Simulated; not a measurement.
**HfC2: a trial structure relaxed**

The task: take a trial cell of HfC2 to zero force and stress.

Method: DFT PBE, scalar-relativistic, plane waves, PAW.

## (1) The starting structure

Symmetry: I4/mmm, No. 139, tetragonal system. Conventional cell: a = 4.107 Å, b = 4.107 Å, c = 5.324 Å, α = 90.00°, β = 90.00°, γ = 90.00°. Hf (site symmetry 4/mmm) is surrounded by 8 C at 2.45 Å. C (site symmetry -4m2) has 4 Hf at 2.45 Å in its first shell of neighbours.

Coordinates:

```xyz
3
Lattice="-2.0534 2.0534 2.6622 2.0534 -2.0534 2.6622 2.0534 2.0534 -2.6622" Properties=species:S:1:pos:R:3 pbc="T T T"
Hf    0.0000    0.0000    0.0000
C     0.0000    2.0534    1.3311
C     2.0534    0.0000    1.3311
```

A structure generator made this guess: species swapped into a database cell of Ag2Te (I4/mmm, No. 139), with C on the Ag sites and Hf on the Te sites. Lengths come from tabulated atomic sizes and are only a guess.

## (2) Probe: one point on a coarse mesh

The input, input.yaml:

```yaml
crystal:
  lattice:
    - [-2.05340152, 2.05340152, 2.66219498]
    - [2.05340152, -2.05340152, 2.66219498]
    - [2.05340152, 2.05340152, -2.66219498]
  atoms:
    - { symbol: Hf, position: [0.0, 0.0, 0.0] }
    - { symbol: C, position: [0.75, 0.25, 0.5] }
    - { symbol: C, position: [0.25, 0.75, 0.5] }
basis:
  ecutwfc: 420
kpoints:
  mp_grid: { grid: [6, 6, 6] }
hamiltonian:
  xc: pbe
scf:
  occupations: { method: gaussian, width: 0.1 }
  lower_state_search: "off"
output:
  forces: true
  stress: true
  eigenvalues: true
```

On the command line:

```bash
dft run input.yaml --threads 1 --pin off --max-ram 2560MiB --backend cpu --events-out ev --progress --plain --runs-dir out
```

Log, cut to the lines that bear on the results:

```text
Warning: RAYON_NUM_THREADS=1 ignored (pool sized by the plan → 1); use --threads N
[...]
Pseudopotentials: kind: paw
Pseudopotential: Hf, paw, valence charge 26, recommended cutoff 420 eV (normal), Hf.paw
Pseudopotential: C, paw, valence charge 4, recommended cutoff 420 eV (normal), C.paw
Functional definition: PBE
[...]
Crystal: 3 atoms, lattice volume = 44.900 Å³
Basis set: ecut = 420 eV, 885 PW (Γ), exchange–correlation on 54×54×54 points (8 copies of the dense FFT grid, shifted against one another)
Bands: 21, of which v1, the nominal top of the filled ones, is band 17 counted from 1 (16 counted from 0)
Symmetry: 16 space group operations
Space group: I4/mmm (ITA 139), of the structure as read, at distance tolerance 3.6e-5 Å
k-points: 30 of 216
[...]
SCF iter   1: F=—  HF=-16218.947990 eV  |F-HF|=—  |Δ(HF+E_count)|=         —  Δρ=6.33e-3  dr2=1.73e-2  ethr=1.77e-3  ⟨swp⟩=3.4  Hψ=2289  notcnv=0
[...]
SCF iter   7: F=-16218.944432 eV  HF=-16218.944432 eV  |F-HF|=6.88e-9  |Δ(HF+E_count)|=   2.02e-7  Δρ=2.30e-6  dr2=1.45e-9  ethr=2.94e-10  ⟨swp⟩=4.4  Hψ=2298  notcnv=0
[...]
SCF converged after 7 iterations
Free energy (F): -16218.944432 eV
[...]
E sigma→0 (E₀):  -16218.939567 eV
Entropy (-TS):   -0.009730 eV (-3.243 meV/atom)
Fermi energy:    11.772383 eV
[...]
--- Forces (eV/Å), atoms counted from 1 ---
  atom   1  Hf     0.00000000    -0.00000000    -0.00000000
  atom   2  C      0.00000000     0.00000000     0.00000000
  atom   3  C     -0.00000000     0.00000000    -0.00000000
[...]
--- Stress (GPa, compression-positive) ---
      -19.411613       0.000000       0.000000
        0.000000     -19.411613      -0.000000
        0.000000      -0.000000     -28.644308
  P = ⅓ Tr σ = -22.4892 GPa (-224.892 kbar)
--- Band table (eV; the first three rows and the last of 30) ---
  k-point 0: bands = ["-50.2978", "-18.9018", "-18.8490", "-18.8490", "-0.3147", "-0.2979", "-0.2848", "-0.2848", "-0.2557", "-0.2441", "-0.2441", "-0.1923", "5.2354", "7.9853", "8.2963", "8.2963", "12.9999", "12.9999", "13.8280", "14.3310", "14.3764"]
[...]
```

It took 3.7 s on 1 thread of Intel Xeon at 2.50GHz (Skylake/Cascade Lake), shared host; peak memory 0.34 GiB.

Read-out: pressure -22.5 GPa, largest force 0.00 eV/Å, gap on this mesh none (metal). A guess like this is first relaxed loosely on the coarse mesh.

## (3) Coarse relaxation

input.yaml, as its differences from that of step 2:

```diff
@@ -22 +22,6 @@
   eigenvalues: true
+relax:
+  adjacent_minimum: "off"
+  f_tol: 0.04
+  max_steps: 70
+  cell: { stress_tol: 0.4 }
```

On the command line:

```bash
dft run input.yaml --threads 1 --pin off --max-ram 2560MiB --backend cpu --events-out ev --progress --plain --runs-dir out
```

Log:

```text
Warning: RAYON_NUM_THREADS=1 ignored (pool sized by the plan → 1); use --threads N
Engine: dft, x86_64-unknown-linux-gnu
[... 4 set-up lines as earlier in the session ...]
  parameter kappa = 0.804
  parameter beta = 0.06672455060314922
  exchange = pbe_x(kappa = kappa, mu = beta*pi^2/3)
  correlation = pbe_c(beta = beta)
Crystal: 3 atoms, lattice volume = 44.900 Å³
Basis set: ecut = 420 eV, 885 PW (Γ), exchange–correlation on 54×54×54 points (8 copies of the dense FFT grid, shifted against one another)
Bands: 21, of which v1, the nominal top of the filled ones, is band 17 counted from 1 (16 counted from 0)
[... 2 set-up lines as earlier in the session ...]
k-points: 30 of 216
Non-local potential: Hf, projectors of the file, l = 0: 3, l = 1: 2, l = 2: 2, l = 3: 3
Non-local potential: C, projectors of the file, l = 0: 2, l = 1: 2, l = 2: 1
PAW form: soft (Blöchl's): semilocal exchange-correlation on the pseudo side does not see the compensation charge
PAW one-centre angular grid: Hf, 590 points (default); XC on 64 Gauss nodes
PAW one-centre angular grid: C, 110 points (default); XC on 64 Gauss nodes
Initial density: superposition of atomic densities (neutral atoms: chi_scale 0, normalization atom), corrected by the library's trained network
Initial wavefunctions: pseudopotential atomic-orbital guess
Functional: x = pbe(κ = 0.804, μ = 0.2195149727645171), c = pbe(β = 0.06672455060314922)
SCF iter   1: F=—  HF=-16218.947990 eV  |F-HF|=—  |Δ(HF+E_count)|=         —  Δρ=6.33e-3  dr2=1.73e-2  ethr=1.77e-3  ⟨swp⟩=3.4  Hψ=2289  notcnv=0
preconditioner: auto → LDOS  [metal: Δε(μ)=0.078 eV  Ē_g=14.887 eV  σ=0.100 eV  W_gap=0.40  n_scr=14 (ndim 8)  ℏωp=31.3 eV  f_vac=0.035  D(μ)=2.05/eV (n_scr^D=14)  β→1.0]
SCF iter   2: F=—  HF=-16218.944290 eV  |F-HF|=—  |Δ(HF+E_count)|=   3.70e-3  Δρ=1.19e-3  dr2=2.48e-4  ethr=5.08e-5  ⟨swp⟩=2.0  Hψ=1038  notcnv=0
SCF iter   3: F=—  HF=-16218.944449 eV  |F-HF|=—  |Δ(HF+E_count)|=   1.59e-4  Δρ=2.60e-4  dr2=3.55e-5  ethr=7.30e-7  ⟨swp⟩=2.1  Hψ=1076  notcnv=0
SCF iter   4: F=—  HF=-16218.944452 eV  |F-HF|=—  |Δ(HF+E_count)|=   2.45e-6  Δρ=1.79e-4  dr2=9.01e-6  ethr=1.05e-7  ⟨swp⟩=2.0  Hψ=1139  notcnv=0
SCF iter   5: F=—  HF=-16218.944436 eV  |F-HF|=—  |Δ(HF+E_count)|=   1.59e-5  Δρ=8.51e-5  dr2=1.86e-6  ethr=2.65e-8  ⟨swp⟩=2.0  Hψ=959  notcnv=0
SCF iter   6: F=—  HF=-16218.944432 eV  |F-HF|=—  |Δ(HF+E_count)|=   3.37e-6  Δρ=2.04e-5  dr2=1.12e-7  ethr=5.46e-9  ⟨swp⟩=2.0  Hψ=1123  notcnv=0
SCF iter   7: F=-16218.944432 eV  HF=-16218.944432 eV  |F-HF|=6.88e-9  |Δ(HF+E_count)|=   2.02e-7  Δρ=2.30e-6  dr2=1.45e-9  ethr=2.94e-10  ⟨swp⟩=4.4  Hψ=2298  notcnv=0
SCF 1 converged in 7 iterations: F = -16218.944432 eV  dr2 = 1.45e-9
relax step   1: F+E_penalty+E_count = -16218.94443220 eV  Δ(F+E_penalty+E_count) = +0.000e0 eV  max|allowed force component| = 2.776e-17 eV/Å  Δτ_max = 0.0000 Å  P = -22.489 GPa  Ω = 44.900 Å³  (7 SCF iters, dr2 threshold 1.00e-7 eV, accepted)
Crystal: 3 atoms, lattice volume = 40.264 Å³
Basis set: ecut = 420 eV, 805 PW (Γ), exchange–correlation on 54×54×54 points (8 copies of the dense FFT grid, shifted against one another)
Initial density: handed on by an earlier stage of this run
Initial wavefunctions: those handed on with the density
iter 1 solved again at ethr=9.18e-5 eV; its pass at ethr=3.10e-3 eV (dr2=3.12e-2 eV) is discarded
SCF iter   1: F=—  HF=-16219.510978 eV  |F-HF|=—  |Δ(HF+E_count)|=         —  Δρ=8.91e-3  dr2=3.15e-2  ethr=9.18e-5  ⟨swp⟩=1.1  Hψ=3838  notcnv=0
preconditioner: auto → LDOS  [insulator: Δε(μ)=0.155 eV  Ē_g=15.004 eV  σ=0.100 eV  W_gap=0.63  n_scr=14 (ndim 8)  ℏωp=33.1 eV  f_vac=0.019  D(μ)=0.97/eV (n_scr^D=8)  ε∞_Penn≈5.9  β→1.0]
SCF iter   2: F=—  HF=-16219.502506 eV  |F-HF|=—  |Δ(HF+E_count)|=   8.47e-3  Δρ=1.86e-3  dr2=7.08e-4  ethr=9.18e-5  ⟨swp⟩=2.0  Hψ=920  notcnv=0
SCF iter   3: F=—  HF=-16219.502855 eV  |F-HF|=—  |Δ(HF+E_count)|=   3.49e-4  Δρ=9.14e-4  dr2=2.93e-4  ethr=2.08e-6  ⟨swp⟩=2.0  Hψ=1145  notcnv=0
SCF iter   4: F=—  HF=-16219.502355 eV  |F-HF|=—  |Δ(HF+E_count)|=   5.00e-4  Δρ=1.96e-4  dr2=1.30e-5  ethr=8.63e-7  ⟨swp⟩=2.0  Hψ=1149  notcnv=0
SCF iter   5: F=-16219.502339 eV  HF=-16219.502339 eV  |F-HF|=1.78e-8  |Δ(HF+E_count)|=   1.64e-5  Δρ=1.28e-5  dr2=3.46e-8  ethr=8.82e-10  ⟨swp⟩=4.3  Hψ=3292  notcnv=0
SCF 2 converged in 5 iterations: F = -16219.502339 eV  dr2 = 3.46e-8
relax step   2: F+E_penalty+E_count = -16219.50233902 eV  Δ(F+E_penalty+E_count) = -5.579e-1 eV  max|allowed force component| = 4.163e-17 eV/Å  Δτ_max = 0.0000 Å  P = -11.687 GPa  Ω = 40.264 Å³  energy of the carried Pulay correction = +6.637e-3 eV  (5 SCF iters, dr2 threshold 3.00e-7 eV, accepted)
Crystal: 3 atoms, lattice volume = 37.771 Å³
Basis set: ecut = 420 eV, 741 PW (Γ), exchange–correlation on 54×54×54 points (8 copies of the dense FFT grid, shifted against one another)
iter 1 solved again at ethr=4.65e-5 eV; its pass at ethr=3.10e-3 eV (dr2=1.58e-2 eV) is discarded
SCF iter   1: F=—  HF=-16219.741792 eV  |F-HF|=—  |Δ(HF+E_count)|=         —  Δρ=7.39e-3  dr2=1.59e-2  ethr=4.65e-5  ⟨swp⟩=2.0  Hψ=4641  notcnv=0
preconditioner: auto → LDOS  [metal: Δε(μ)=0.065 eV  Ē_g=15.155 eV  σ=0.100 eV  W_gap=0.32  n_scr=14 (ndim 8)  ℏωp=34.2 eV  f_vac=0.016  D(μ)=1.69/eV (n_scr^D=14)  β→1.0]
SCF iter   2: F=—  HF=-16219.738534 eV  |F-HF|=—  |Δ(HF+E_count)|=   3.26e-3  Δρ=1.20e-3  dr2=5.27e-4  ethr=4.65e-5  ⟨swp⟩=2.0  Hψ=871  notcnv=0
SCF iter   3: F=—  HF=-16219.738645 eV  |F-HF|=—  |Δ(HF+E_count)|=   1.11e-4  Δρ=2.78e-4  dr2=2.16e-5  ethr=1.55e-6  ⟨swp⟩=2.0  Hψ=1097  notcnv=0
SCF iter   4: F=—  HF=-16219.738657 eV  |F-HF|=—  |Δ(HF+E_count)|=   1.19e-5  Δρ=2.14e-4  dr2=1.21e-5  ethr=6.36e-8  ⟨swp⟩=3.0  Hψ=1384  notcnv=0
SCF iter   5: F=—  HF=-16219.738633 eV  |F-HF|=—  |Δ(HF+E_count)|=   2.45e-5  Δρ=4.11e-5  dr2=5.37e-7  ethr=3.57e-8  ⟨swp⟩=3.0  Hψ=1356  notcnv=0
SCF iter   6: F=-16219.738633 eV  HF=-16219.738633 eV  |F-HF|=4.57e-9  |Δ(HF+E_count)|=   2.55e-7  Δρ=4.13e-6  dr2=4.68e-9  ethr=8.82e-10  ⟨swp⟩=7.3  Hψ=3600  notcnv=0
SCF 3 converged in 6 iterations: F = -16219.738633 eV  dr2 = 4.68e-9
relax step   3: F+E_penalty+E_count = -16219.73863257 eV  Δ(F+E_penalty+E_count) = -2.363e-1 eV  max|allowed force component| = 3.238e-17 eV/Å  Δτ_max = 0.0000 Å  P = -3.606 GPa  Ω = 37.771 Å³  energy of the carried Pulay correction = +1.027e-2 eV  (6 SCF iters, dr2 threshold 3.00e-7 eV, accepted)
[... from here on, the SCF cycles and remarks between the steps are left out ...]
relax step   4: F+E_penalty+E_count = -16219.92111550 eV  Δ(F+E_penalty+E_count) = -1.825e-1 eV  max|allowed force component| = 3.238e-17 eV/Å  Δτ_max = 0.0000 Å  P = -0.189 GPa  Ω = 36.626 Å³  energy of the carried Pulay correction = +1.173e-2 eV  (6 SCF iters, dr2 threshold 3.00e-7 eV, accepted)
relax step   5: F+E_penalty+E_count = -16220.13339313 eV  Δ(F+E_penalty+E_count) = -2.123e-1 eV  max|allowed force component| = 1.388e-17 eV/Å  Δτ_max = 0.0000 Å  P = +0.651 GPa  Ω = 35.947 Å³  energy of the carried Pulay correction = +1.239e-2 eV  (7 SCF iters, dr2 threshold 3.00e-7 eV, accepted)
relax step   6: F+E_penalty+E_count = -16220.41615785 eV  Δ(F+E_penalty+E_count) = -2.828e-1 eV  max|allowed force component| = 6.939e-18 eV/Å  Δτ_max = 0.0000 Å  P = -0.483 GPa  Ω = 35.198 Å³  energy of the carried Pulay correction = +1.320e-2 eV  (8 SCF iters, dr2 threshold 3.00e-7 eV, accepted)
relax step   7: F+E_penalty+E_count = -16220.63239135 eV  Δ(F+E_penalty+E_count) = -2.162e-1 eV  max|allowed force component| = 8.415e-30 eV/Å  Δτ_max = 0.0000 Å  P = +1.766 GPa  Ω = 33.890 Å³  energy of the carried Pulay correction = +1.509e-2 eV  (9 SCF iters, dr2 threshold 3.00e-7 eV, accepted)
relax step   8: F+E_penalty+E_count = -16220.69357625 eV  Δ(F+E_penalty+E_count) = -6.118e-2 eV  max|allowed force component| = 4.626e-18 eV/Å  Δτ_max = 0.0000 Å  P = +2.985 GPa  Ω = 32.688 Å³  energy of the carried Pulay correction = +1.686e-2 eV  (8 SCF iters, dr2 threshold 3.00e-7 eV, accepted)
relax step   9: F+E_penalty+E_count = -16220.89866968 eV  Δ(F+E_penalty+E_count) = -2.051e-1 eV  max|allowed force component| = 5.782e-18 eV/Å  Δτ_max = 0.0000 Å  P = +2.331 GPa  Ω = 31.670 Å³  energy of the carried Pulay correction = +1.833e-2 eV  (8 SCF iters, dr2 threshold 3.00e-7 eV, accepted)
relax step  10: F+E_penalty+E_count = -16220.75386135 eV  Δ(F+E_penalty+E_count) = +1.448e-1 eV  max|allowed force component| = 3.469e-18 eV/Å  Δτ_max = 0.0000 Å  P = +9.919 GPa  Ω = 30.501 Å³  energy of the carried Pulay correction = +2.016e-2 eV  (8 SCF iters, dr2 threshold 3.00e-7 eV, rejected (line search))
relax step  11: F+E_penalty+E_count = -16220.88648232 eV  Δ(F+E_penalty+E_count) = +1.219e-2 eV  max|allowed force component| = 1.446e-18 eV/Å  Δτ_max = 0.0000 Å  P = +2.925 GPa  Ω = 31.443 Å³  energy of the carried Pulay correction = +1.855e-2 eV  (9 SCF iters, rejected (line search))
relax step  12: F+E_penalty+E_count = -16220.91034996 eV  Δ(F+E_penalty+E_count) = -1.168e-2 eV  max|allowed force component| = 6.939e-18 eV/Å  Δτ_max = 0.0000 Å  P = -0.471 GPa  Ω = 31.994 Å³  energy of the carried Pulay correction = +1.761e-2 eV  (8 SCF iters, accepted)
relax step  13: F+E_penalty+E_count = -16220.91066906 eV  Δ(F+E_penalty+E_count) = -3.191e-4 eV  max|allowed force component| = 3.469e-18 eV/Å  Δτ_max = 0.0000 Å  P = +0.279 GPa  Ω = 31.877 Å³  energy of the carried Pulay correction = +1.783e-2 eV  (5 SCF iters, dr2 threshold 3.00e-7 eV, accepted)
relax step  14: F+E_penalty+E_count = -16220.91063636 eV  Δ(F+E_penalty+E_count) = +3.269e-5 eV  max|allowed force component| = 2.313e-18 eV/Å  Δτ_max = 0.0000 Å  P = -0.007 GPa  Ω = 31.922 Å³  energy of the carried Pulay correction = +1.774e-2 eV  (3 SCF iters, dr2 threshold 3.00e-7 eV, accepted)
relax step  15: F+E_penalty+E_count = -16220.92424874 eV  Δ(F+E_penalty+E_count) = -1.361e-2 eV  max|allowed force component| = 2.313e-18 eV/Å  Δτ_max = 0.0000 Å  P = +0.372 GPa  Ω = 31.922 Å³  stress off target by 7.53e-1 GPa  SCF on the basis re-selected at this cell (its energy is not comparable with the rows above)  (6 SCF iters)
relax step  16: F+E_penalty+E_count = -16220.92435930 eV  Δ(F+E_penalty+E_count) = -1.106e-4 eV  max|allowed force component| = 1.735e-18 eV/Å  Δτ_max = 0.0000 Å  P = +0.019 GPa  Ω = 31.967 Å³  energy of the carried Pulay correction = -9.862e-5 eV  (5 SCF iters, dr2 threshold 3.00e-7 eV, accepted)
iter 1 solved again at ethr=1.06e-8 eV; its pass at ethr=3.10e-3 eV (dr2=3.61e-6 eV) is discarded
SCF iter   1: F=—  HF=-16220.924439 eV  |F-HF|=—  |Δ(HF+E_count)|=         —  Δρ=1.38e-5  dr2=3.78e-8  ethr=1.06e-8  ⟨swp⟩=3.9  Hψ=4493  notcnv=0
preconditioner: auto → Kerker (q_TF=auto, 2.756 Å⁻¹)  [metal: Δε(μ)=0.031 eV  Ē_g=16.565 eV  σ=0.100 eV  W_gap=0.17  n_scr=12 (ndim 8)  ℏωp=37.2 eV  f_vac=0.000  D(μ)=1.56/eV (n_scr^D=16)]
SCF iter   2: F=—  HF=-16220.924419 eV  |F-HF|=—  |Δ(HF+E_count)|=   2.02e-5  Δρ=8.08e-6  dr2=1.37e-8  ethr=1.11e-10  ⟨swp⟩=2.0  Hψ=1144  notcnv=0
SCF iter   3: F=—  HF=-16220.924419 eV  |F-HF|=—  |Δ(HF+E_count)|=   4.18e-9  Δρ=4.64e-6  dr2=5.82e-9  ethr=4.02e-11  ⟨swp⟩=2.0  Hψ=842  notcnv=0
SCF iter   4: F=-16220.924419 eV  HF=-16220.924419 eV  |F-HF|=7.28e-11  |Δ(HF+E_count)|=   1.33e-9  Δρ=1.04e-6  dr2=1.96e-10  ethr=5.65e-12  ⟨swp⟩=3.4  Hψ=2826  notcnv=0
SCF 17 converged in 4 iterations: F = -16220.924419 eV  dr2 = 1.96e-10
relax step  17: F+E_penalty+E_count = -16220.92441928 eV  Δ(F+E_penalty+E_count) = -5.998e-5 eV  max|allowed force component| = 2.891e-18 eV/Å  Δτ_max = 0.0000 Å  P = +0.022 GPa  Ω = 31.967 Å³  stress off target by 3.70e-2 GPa  SCF on the basis re-selected at this cell (its energy is not comparable with the rows above)  (4 SCF iters)
basis re-selected at this cell: Δ(F+E_penalty+E_count) = -5.998e-5 eV, ΔP = +0.003 GPa vs the last step (what re-selecting the basis moved, of the pressure what is left beyond the Pulay correction that the steps carried, after the strain that the cell walked since its last selection, with what the two solves' SCF thresholds leave and, on support functions, any second-order correction that the steps lacked; it is no measure of the basis error at this ecutwfc). This SCF's stress stands 3.70e-2 GPa from its target on what of the cell is left free (relax.cell.stress_tol is 4.00e-1 GPa) and its largest allowed force component is 2.89e-18 eV/Å (relax.f_tol is 4.00e-2 eV/Å): within both
SCF converged after 4 iterations
Free energy (F): -16220.924419 eV
Harris-Foulkes:  -16220.924419 eV  (|F-HF|=7.28e-11)
Internal energy: -16220.916623 eV  (E = F + TS)
E sigma→0 (E₀):  -16220.920521 eV
Entropy (-TS):   -0.007796 eV (-2.599 meV/atom)
Fermi energy:    18.813314 eV
--- Per-component energies (eV) ---
  E_band       = 92.309997
  E_kinetic    = 600.407074
  E_local      = -5348.687551  (includes V_loc(G=0)·N_el)
  E_nonlocal   = -1190.597983
  E_hartree    = 2502.460815
  E_xc         = -396.131204
  E_vxc        = -385.549192  (∫ρ·V_xc dr)
  E_paw        = -7124.666599  (= ΣΔE_a)
  E_vpaw       = 1411.816701  (= ΣTr[D̂ρ^β])
  E_aug_tail   = 0.000011  (compensation charges beyond the density's cutoff)
  E_ewald      = -5263.701186
  E_smearing   = -0.007796  (= −TS)
  E_closure    = -0.000000  (closes the sum)
  Σ components = -16220.924419   (vs F -16220.924419, Δ=0.00e0)
--- Forces (eV/Å), atoms counted from 1 ---
  atom   1  Hf     0.00000000     0.00000000    -0.00000000
  atom   2  C      0.00000000    -0.00000000     0.00000000
  atom   3  C      0.00000000    -0.00000000     0.00000000
  max |Σ_I F_I| component: 6.94e-18 eV/Å
--- Stress (GPa, compression-positive) ---
        0.036972       0.000000      -0.000000
        0.000000       0.036972       0.000000
        0.000000       0.000000      -0.007553
  P = ⅓ Tr σ = 0.0221 GPa (0.221 kbar)
--- Band table (eV; the first three rows and the last of 30) ---
  k-point 0: bands = ["-42.9630", "-11.6624", "-11.6624", "-11.4167", "2.3484", "7.0521", "7.0521", "7.0781", "7.1039", "7.1039", "7.1284", "7.1557", "11.0101", "15.3158", "15.3158", "17.6155", "17.7329", "17.9657", "17.9657", "17.9756", "23.0515"]
  k-point 1: bands = ["-42.9603", "-11.7514", "-11.6539", "-11.4288", "2.7225", "7.0562", "7.0613", "7.0844", "7.0940", "7.1085", "7.1230", "7.1520", "11.0472", "13.5172", "14.8153", "16.4114", "18.1510", "18.4920", "19.0842", "19.7281", "23.6908"]
  k-point 2: bands = ["-42.9551", "-11.9235", "-11.6368", "-11.4530", "3.5885", "7.0696", "7.0834", "7.0854", "7.0973", "7.1099", "7.1195", "7.1476", "11.1954", "11.2923", "13.8384", "15.5176", "18.2455", "19.9631", "20.9942", "21.8263", "25.4087"]
  k-point 29: bands = ["-42.9427", "-11.8984", "-11.8984", "-11.5141", "3.5067", "7.0862", "7.0862", "7.0950", "7.1158", "7.1209", "7.1209", "7.1225", "10.3860", "13.1007", "13.1007", "16.5390", "17.9086", "20.4884", "20.4884", "23.7389", "25.4950"]
--- Relaxed structure (15 steps of the walk, 13 accepted, 2 SCFs on fresh bases) ---
  F+E_penalty+E_count = -16220.92441928 eV   max|allowed force component| = 2.891e-18 eV/Å   (the final SCF, on the basis selected at the relaxed cell)
  cell:  # Å, volume = 31.9674 Å³
    - [-2.2292143876166786, 2.2292143876166786, 1.6082114059231731]
    - [2.2292143876166786, -2.2292143876166786, 1.6082114059231731]
    - [2.2292143876166786, 2.2292143876166786, -1.6082114059231731]
  atoms:
    - { symbol: Hf, position: [-7.350876911007593e-34, 4.313303585963352e-34, -3.4402676641155015e-34] }
    - { symbol: C, position: [0.7500000000000001, 0.24999999999999994, 0.5000000000000001] }
    - { symbol: C, position: [0.24999999999999994, 0.7500000000000001, 0.5000000000000001] }
```

It took 83 s on 1 thread of Intel Xeon at 2.50GHz (Skylake/Cascade Lake), shared host; peak memory 0.37 GiB.

Relaxation path:

```
step  E - E(step 1) (eV/cell)  largest force component (eV/Å)  pressure (GPa)  volume (Å³)
   1                   0.0000                          0.0000          -22.49        44.90
   2                  -0.5579                          0.0000          -11.69        40.26
   3                  -0.7942                          0.0000           -3.61        37.77
   4                  -0.9767                          0.0000           -0.19        36.63
   5                  -1.1890                          0.0000            0.65        35.95
   6                  -1.4717                          0.0000           -0.48        35.20
   7                  -1.6880                          0.0000            1.77        33.89
   8                  -1.7491                          0.0000            2.98        32.69
   9                  -1.9542                          0.0000            2.33        31.67
  10                  -1.8094                          0.0000            9.92        30.50
  11                  -1.9420                          0.0000            2.92        31.44
  12                  -1.9659                          0.0000           -0.47        31.99
  13                  -1.9662                          0.0000            0.28        31.88
  14                  -1.9662                          0.0000           -0.01        31.92
  15                  -1.9798                          0.0000            0.37        31.92
  16                  -1.9799                          0.0000            0.02        31.97
  17                  -1.9800                          0.0000            0.02        31.97
```

Step 1 is the start. Steps 15, 17 each repeat the geometry before them on a plane-wave basis chosen anew, so the energy can jump there without any move. Steps 10, 11 were tried and not accepted.

Lengths and angles in the start's conventional setting:

|  | before | after | change |
| --- | --- | --- | --- |
| a (Å) | 4.107 | 4.458 | +8.6 % |
| b (Å) | 4.107 | 4.458 | +8.6 % |
| c (Å) | 5.324 | 3.216 | -39.6 % |
| volume (Å³/atom) | 14.97 | 10.66 | -28.8 % |
| shortest distance (Å) | 2.447 | 1.608 | -34.3 % |
| space group (0.01 Å) | I4/mmm | I4/mmm | same |

Forces and stress were held to the start's 16 operations: a distortion of lower symmetry was not tested.

(Part 1 of 2 ends here.)
